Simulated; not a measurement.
# Se: a listed cell, distorted in several ways, part 2 of 2

A set of self-consistent runs on Se under random distortions, further strains and shifts, swapped elements, to map its energy surface near the listed cell.

DFT PBEsol, scalar-relativistic, plane waves, PAW.

**5. One element swapped, cell strained: Se → O**

The input, input.yaml:

```yaml
crystal:
  lattice:
    - [-1.2038244106, 1.2038244106, 1.2038244106]
    - [1.2038244106, -1.2038244106, 1.2038244106]
    - [1.2038244106, 1.2038244106, -1.2038244106]
  atoms:
    - { symbol: O, position: [0.0, 0.0, 0.0] }
basis:
  ecutwfc: 420
kpoints:
  mp_grid: { grid: [24, 24, 24] }
hamiltonian:
  xc: pbesol
scf:
  occupations: { method: gaussian, width: 0.1 }
output:
  forces: true
  stress: true
  eigenvalues: true
  write_density: true
  write_potential: true
  elf: true
  volumetric_format: npy
```

On the command line:

```bash
dft run input.yaml --threads 1 --pin off --max-ram 1331MiB --backend cpu --events-out ev --progress --plain --runs-dir out
```

What it wrote:

```text
Warning: RAYON_NUM_THREADS=1 ignored (pool sized by the plan → 1); use --threads N
Engine: dft, x86_64-unknown-linux-gnu
Pseudopotentials: kind: paw
Pseudopotential: O, paw, valence charge 6, recommended cutoff 420 eV (normal), O.paw
Functional definition: PBEsol
  exchange = pbesol_x
  correlation = pbesol_c
Crystal: 1 atoms, lattice volume = 6.978 Å³
Basis set: ecut = 420 eV, 141 PW (Γ), exchange–correlation on 30×30×30 points (8 copies of the dense FFT grid, shifted against one another)
Bands: 7, of which v1, the nominal top of the filled ones, is band 3 counted from 1 (2 counted from 0)
Symmetry: 48 space group operations
Space group: Im-3m (ITA 229), of the structure as read, at distance tolerance 1.9e-5 Å
k-points: 413 of 13824
Non-local potential: O, projectors of the file, l = 0: 2, l = 1: 2, l = 2: 1
PAW form: soft (Blöchl's): semilocal exchange-correlation on the pseudo side does not see the compensation charge
PAW frozen core: O, regenerated for the run's functional, and the local potential with it (the file was generated under x = pbe(κ = 0.804, μ = 0.2195149727645171), c = pbe(β = 0.06672455060314922))
PAW one-centre angular grid: O, 110 points (default); XC on 64 Gauss nodes
Initial density: superposition of atomic densities (neutral atoms: chi_scale 0, normalization atom), corrected by the library's trained network
Initial wavefunctions: pseudopotential atomic-orbital guess
Functional: x = pbesol(κ = 0.804, μ = 0.12345679012345678), c = pbesol(β = 0.046)
SCF iter   1: F=—  HF=-555.894998 eV  |F-HF|=—  |Δ(HF+E_count)|=         —  Δρ=1.53e-2  dr2=8.71e-3  ethr=1.77e-3  ⟨swp⟩=5.0  Hψ=20138  notcnv=0
preconditioner: auto → none  [metal: Δε(μ)=0.016 eV  Ē_g=27.744 eV  σ=0.100 eV  W_gap=0.09  n_scr=0 (ndim 8)  ℏωp=34.4 eV  f_vac=0.000  D(μ)=0.61/eV (n_scr^D=12)]
SCF iter   2: F=—  HF=-555.890958 eV  |F-HF|=—  |Δ(HF+E_count)|=   4.04e-3  Δρ=3.81e-3  dr2=5.65e-4  ethr=1.45e-4  ⟨swp⟩=1.8  Hψ=6896  notcnv=0
SCF iter   3: F=—  HF=-555.890816 eV  |F-HF|=—  |Δ(HF+E_count)|=   1.42e-4  Δρ=6.83e-4  dr2=7.14e-6  ethr=9.42e-6  ⟨swp⟩=2.4  Hψ=3972  notcnv=0  defer=2
SCF iter   4: F=—  HF=-555.890817 eV  |F-HF|=—  |Δ(HF+E_count)|=   9.26e-7  Δρ=3.21e-4  dr2=4.03e-6  ethr=1.19e-7  ⟨swp⟩=2.1  Hψ=4064  notcnv=0  defer=2
SCF iter   5: F=—  HF=-555.890816 eV  |F-HF|=—  |Δ(HF+E_count)|=   1.52e-6  Δρ=8.93e-5  dr2=3.16e-7  ethr=6.72e-8  ⟨swp⟩=1.9  Hψ=3812  notcnv=0  defer=2
SCF iter   6: F=-555.890815 eV  HF=-555.890815 eV  |F-HF|=5.58e-9  |Δ(HF+E_count)|=   1.26e-7  Δρ=1.39e-5  dr2=7.67e-9  ethr=1.67e-9  ⟨swp⟩=7.9  Hψ=17067  notcnv=0
SCF 1 converged in 6 iterations: F = -555.890815 eV  dr2 = 7.67e-9
SCF converged after 6 iterations
Free energy (F): -555.890815 eV
Harris-Foulkes:  -555.890815 eV  (|F-HF|=5.58e-9)
Internal energy: -555.887717 eV  (E = F + TS)
E sigma→0 (E₀):  -555.889266 eV
Entropy (-TS):   -0.003099 eV (-3.099 meV/atom)
Fermi energy:    7.069783 eV
--- Per-component energies (eV) ---
  E_band       = -6.247265
  E_kinetic    = 167.552362
  E_local      = -220.637773  (includes V_loc(G=0)·N_el)
  E_nonlocal   = 48.771945
  E_hartree    = 60.799654
  E_xc         = -70.949186
  E_vxc        = -90.976330  (∫ρ·V_xc dr)
  E_paw        = -149.683224  (= ΣΔE_a)
  E_vpaw       = -32.560281  (= ΣTr[D̂ρ^β])
  E_aug_tail   = 0.002151  (compensation charges beyond the density's cutoff)
  E_ewald      = -391.778933
  E_core_change = 0.035288  (= ΣΔE_core)
  E_smearing   = -0.003099  (= −TS)
  E_closure    = -0.000000  (closes the sum)
  Σ components = -555.890815   (vs F -555.890815, Δ=0.00e0)
--- Forces (eV/Å), atoms counted from 1 ---
  atom   1  O      0.00000000     0.00000000    -0.00000000
  max |Σ_I F_I| component: 2.05e-32 eV/Å
--- Stress (GPa, compression-positive) ---
        9.536529       0.000000      -0.000000
       -0.000000       9.536529      -0.000000
        0.000000      -0.000000       9.536529
  P = ⅓ Tr σ = 9.5365 GPa (95.365 kbar)
--- Band table (eV; the first three rows and the last of 413) ---
  k-point 0: bands = ["-15.6572", "9.2366", "9.2366", "9.2366", "27.6563", "44.5599", "44.5599"]
  k-point 1: bands = ["-15.5946", "9.0826", "9.1896", "9.2299", "27.7558", "43.9589", "44.0013"]
  k-point 2: bands = ["-15.4077", "8.6321", "9.0535", "9.2087", "28.0370", "42.1151", "42.7762"]
  k-point 412: bands = ["-6.5664", "3.5480", "3.5480", "3.5480", "24.1822", "24.1822", "45.4161"]
```

It took 5.9 s on 1 thread of an x86-64 CPU, shared host; peak memory 0.3 GiB.

The maps below are laid out on this run's own conventional cell (a, b, c = 2.408, 2.408, 2.408 Å).

Density in a lattice plane of the grid's cell (edges 2.41 and 2.41 Å, at 0.000 of the third edge), which holds O.

Values in e/Å³, 12 rows by 12 columns:
```
6.72 5.81 3.51 1.45 0.55 0.24 0.17 0.24 0.55 1.45 3.51 5.81
4.19 3.51 2.06 0.93 0.41 0.21 0.16 0.21 0.41 0.93 2.06 3.51
1.71 1.45 0.93 0.51 0.28 0.18 0.16 0.18 0.28 0.51 0.93 1.45
0.61 0.55 0.41 0.28 0.20 0.17 0.16 0.17 0.20 0.28 0.41 0.55
0.25 0.24 0.21 0.18 0.17 0.17 0.17 0.17 0.17 0.18 0.21 0.24
0.17 0.17 0.16 0.16 0.16 0.17 0.17 0.17 0.16 0.16 0.16 0.17
0.25 0.24 0.21 0.18 0.17 0.17 0.17 0.17 0.17 0.18 0.21 0.24
0.61 0.55 0.41 0.28 0.20 0.17 0.16 0.17 0.20 0.28 0.41 0.55
1.71 1.45 0.93 0.51 0.28 0.18 0.16 0.18 0.28 0.51 0.93 1.45
4.19 3.51 2.06 0.93 0.41 0.21 0.16 0.21 0.41 0.93 2.06 3.51
6.72 5.81 3.51 1.45 0.55 0.24 0.17 0.24 0.55 1.45 3.51 5.81
7.61 6.72 4.19 1.71 0.61 0.25 0.17 0.25 0.61 1.71 4.19 6.72
```
Columns run along the first of these edges and rows up along the second, over one cell in 12 and 12 even steps from the bottom left corner. Atoms in the plane (fractional): O at (0.00, 0.00).

ELF in the same plane.

Values, 12 rows by 12 columns:
```
0.56 0.67 0.79 0.81 0.55 0.14 0.04 0.14 0.55 0.81 0.80 0.66
0.78 0.79 0.83 0.74 0.38 0.10 0.04 0.10 0.39 0.74 0.83 0.80
0.80 0.81 0.74 0.48 0.19 0.06 0.04 0.06 0.19 0.49 0.74 0.81
0.60 0.55 0.38 0.19 0.08 0.05 0.04 0.05 0.08 0.19 0.39 0.55
0.15 0.14 0.10 0.06 0.05 0.04 0.04 0.04 0.05 0.06 0.10 0.14
0.04 0.04 0.04 0.04 0.04 0.04 0.04 0.04 0.04 0.04 0.04 0.04
0.15 0.14 0.10 0.06 0.05 0.04 0.04 0.04 0.05 0.06 0.10 0.14
0.60 0.55 0.39 0.19 0.08 0.05 0.04 0.05 0.08 0.19 0.38 0.55
0.80 0.81 0.74 0.49 0.19 0.06 0.04 0.06 0.19 0.48 0.74 0.81
0.78 0.80 0.83 0.74 0.39 0.10 0.04 0.10 0.38 0.74 0.83 0.79
0.56 0.66 0.80 0.81 0.55 0.14 0.04 0.14 0.55 0.81 0.79 0.67
0.37 0.56 0.78 0.80 0.60 0.15 0.04 0.15 0.60 0.80 0.78 0.56
```
Columns run along the first of these edges and rows up along the second, over one cell in 12 and 12 even steps from the bottom left corner. Atoms in the plane (fractional): O at (0.00, 0.00).

Both are smooth fields of the valence electrons: close to the nuclei they are not physical.

The highest ELF values outside the cores: 0.83 in the shell around O, 0.6 Å from O.

**6. A distortion of lower symmetry**

What differs from the listed cell: strain xx, yy, zz, yz, xz, xy = -4.8, -3.3, -3.3, +0.0, +0.0, +0.0 %.

The input, input.yaml:

```yaml
crystal:
  lattice:
    - [-1.620933564, 1.6464852932, 1.6464852932]
    - [1.620933564, -1.6464852932, 1.6464852932]
    - [1.620933564, 1.6464852932, -1.6464852932]
  atoms:
    - { symbol: Se, position: [0.0, 0.0, 0.0] }
basis:
  ecutwfc: 420
kpoints:
  mp_grid: { grid: [16, 16, 16] }
hamiltonian:
  xc: pbesol
scf:
  occupations: { method: gaussian, width: 0.1 }
output:
  forces: true
  stress: true
  eigenvalues: true
```

On the command line:

```bash
dft run input.yaml --threads 1 --pin off --max-ram 1331MiB --backend cpu --events-out ev --progress --plain --runs-dir out
```

What it wrote, cut to the lines that bear on the results:

```text
Warning: RAYON_NUM_THREADS=1 ignored (pool sized by the plan → 1); use --threads N
[...]
[... 1 set-up line as earlier in the session ...]
Pseudopotential: Se, paw, valence charge 16, recommended cutoff 420 eV (normal), Se.paw
[... 1 set-up line as earlier in the session ...]
[...]
Crystal: 1 atoms, lattice volume = 17.577 Å³
Basis set: ecut = 420 eV, 353 PW (Γ), exchange–correlation on 40×40×40 points (8 copies of the dense FFT grid, shifted against one another)
Bands: 12, of which v1, the nominal top of the filled ones, is band 8 counted from 1 (7 counted from 0)
Symmetry: 16 space group operations
Space group: I4/mmm (ITA 139), of the structure as read, at distance tolerance 2.6e-5 Å
k-points: 349 of 4096
[...]
SCF iter   1: F=—  HF=-5423.693612 eV  |F-HF|=—  |Δ(HF+E_count)|=         —  Δρ=2.24e-3  dr2=5.20e-4  ethr=1.77e-3  ⟨swp⟩=5.2  Hψ=24515  notcnv=0
[...]
SCF iter   6: F=-5423.693409 eV  HF=-5423.693409 eV  |F-HF|=8.19e-12  |Δ(HF+E_count)|=  2.67e-10  Δρ=4.34e-7  dr2=8.40e-12  ethr=8.01e-12  ⟨swp⟩=1.6  Hψ=13368  notcnv=0
[...]
SCF converged after 6 iterations
Free energy (F): -5423.693409 eV
[...]
E sigma→0 (E₀):  -5423.691367 eV
Entropy (-TS):   -0.004083 eV (-4.083 meV/atom)
Fermi energy:    13.858034 eV
[...]
--- Forces (eV/Å), atoms counted from 1 ---
  atom   1  Se    -0.00000000    -0.00000000    -0.00000000
[...]
--- Stress (GPa, compression-positive) ---
        9.268666      -0.000000      -0.000000
       -0.000000       9.512051       0.000000
        0.000000       0.000000       9.512051
  P = ⅓ Tr σ = 9.4309 GPa (94.309 kbar)
--- Band table (eV; the first three rows and the last of 349) ---
  k-point 0: bands = ["-34.8528", "-34.8515", "-34.8515", "-34.8366", "-34.8365", "-3.7403", "17.5816", "17.5816", "17.6416", "26.4592", "26.8141", "26.8141"]
[...]
```

It took 8.3 s on 1 thread of an x86-64 CPU, shared host; peak memory 0.37 GiB.

**7. Random moves and strain, cell strained**

The change: strain xx, yy, zz, yz, xz, xy = +3.9, +3.4, +2.9, +0.0, +0.1, -0.5 %.

The input, input.yaml:

```yaml
crystal:
  lattice:
    - [-1.7778211814, 1.7701726971, 1.752542004]
    - [1.7797631128, -1.7701045592, 1.7544157975]
    - [1.7609570401, 1.7532404179, -1.752473866]
  atoms:
    - { symbol: Se, position: [0.0, 0.0, 0.0] }
basis:
  ecutwfc: 420
kpoints:
  mp_grid: { grid: [14, 14, 14] }
hamiltonian:
  xc: pbesol
scf:
  occupations: { method: gaussian, width: 0.1 }
output:
  forces: true
  stress: true
  eigenvalues: true
  populations: true
```

On the command line:

```bash
dft run input.yaml --threads 1 --pin off --max-ram 1331MiB --backend cpu --events-out ev --progress --plain --runs-dir out
```

What it wrote, cut to the lines that bear on the results:

```text
Warning: RAYON_NUM_THREADS=1 ignored (pool sized by the plan → 1); use --threads N
[...]
[... 3 set-up lines as earlier in the session ...]
[...]
Crystal: 1 atoms, lattice volume = 21.875 Å³
Basis set: ecut = 420 eV, 429 PW (Γ), exchange–correlation on 48×48×48 points (8 copies of the dense FFT grid, shifted against one another)
Bands: 12, of which v1, the nominal top of the filled ones, is band 8 counted from 1 (7 counted from 0)
Symmetry: 2 space group operations
Space group: P-1 (ITA 2), of the structure as read, at distance tolerance 2.8e-5 Å
k-points: 1376 of 2744
[...]
SCF iter   1: F=—  HF=-5423.677806 eV  |F-HF|=—  |Δ(HF+E_count)|=         —  Δρ=1.53e-3  dr2=2.99e-4  ethr=1.77e-3  ⟨swp⟩=5.1  Hψ=98261  notcnv=0
[...]
SCF iter   6: F=-5423.677714 eV  HF=-5423.677714 eV  |F-HF|=1.25e-10  |Δ(HF+E_count)|=   3.56e-8  Δρ=3.35e-6  dr2=1.94e-9  ethr=6.25e-10  ⟨swp⟩=5.2  Hψ=77604  notcnv=0
[...]
SCF converged after 6 iterations
Free energy (F): -5423.677714 eV
[...]
E sigma→0 (E₀):  -5423.675786 eV
Entropy (-TS):   -0.003857 eV (-3.857 meV/atom)
Fermi energy:    9.699953 eV
[...]
--- Forces (eV/Å), atoms counted from 1 ---
  atom   1  Se     0.00000000     0.00000000     0.00000000
[...]
--- Stress (GPa, compression-positive) ---
       -8.349450      -0.535439       0.058009
       -0.535439      -8.042756      -0.004351
        0.058009      -0.004351      -7.781356
  P = ⅓ Tr σ = -8.0579 GPa (-80.579 kbar)
--- Band table (eV; the first three rows and the last of 1376) ---
  k-point 0: bands = ["-38.5781", "-38.5762", "-38.5734", "-38.5700", "-38.5696", "-5.7359", "12.3296", "12.4045", "12.4495", "19.8456", "21.9982", "22.0569"]
[...]
--- Löwdin populations: 1 site ---
  site symbol       q [e]
     0     Se     15.9569
  spilling = 0.002695 (of n_electrons = 16.000000)
```

It took 51 s on 1 thread of an x86-64 CPU, shared host; peak memory 0.62 GiB.

Site by site:

| atom | Löwdin electrons |
| --- | --- |
| Se1 | 15.96 |

**8. Results**

This closing draws on all 2 parts.

| step | case | energy (meV/atom) | pressure (GPa) | largest force (eV/Å) | gap on the mesh (eV) |
| --- | --- | --- | --- | --- | --- |
| 3 | substitution of an element, cell strained: Se → Te | n/a | 12.8 | 0.00 | 0.00 |
| 5 | one element swapped, cell strained: Se → O | n/a | 9.5 | 0.00 | 0.00 |
| 6 | a distortion of lower symmetry | +0.0 | 9.4 | 0.00 | 0.00 |
| 7 | random moves and strain, cell strained | +15.6* | -8.1 | 0.00 | 0.00 |

Energies are counted from step 6, with the smearing taken to zero; a star marks another k mesh, which can shift energies by itself, so starred rows don't rank against the others. Other atoms or functionals have another zero of energy (n/a). A gap of 0.00 means none on the mesh at this level.

**Reading.** With one atom in the cell, moving it shifts the whole crystal, so no force arises from that. The distorted cells of the listed formula and level show no gap on the mesh. The runs treat Te without spin-orbit coupling. 
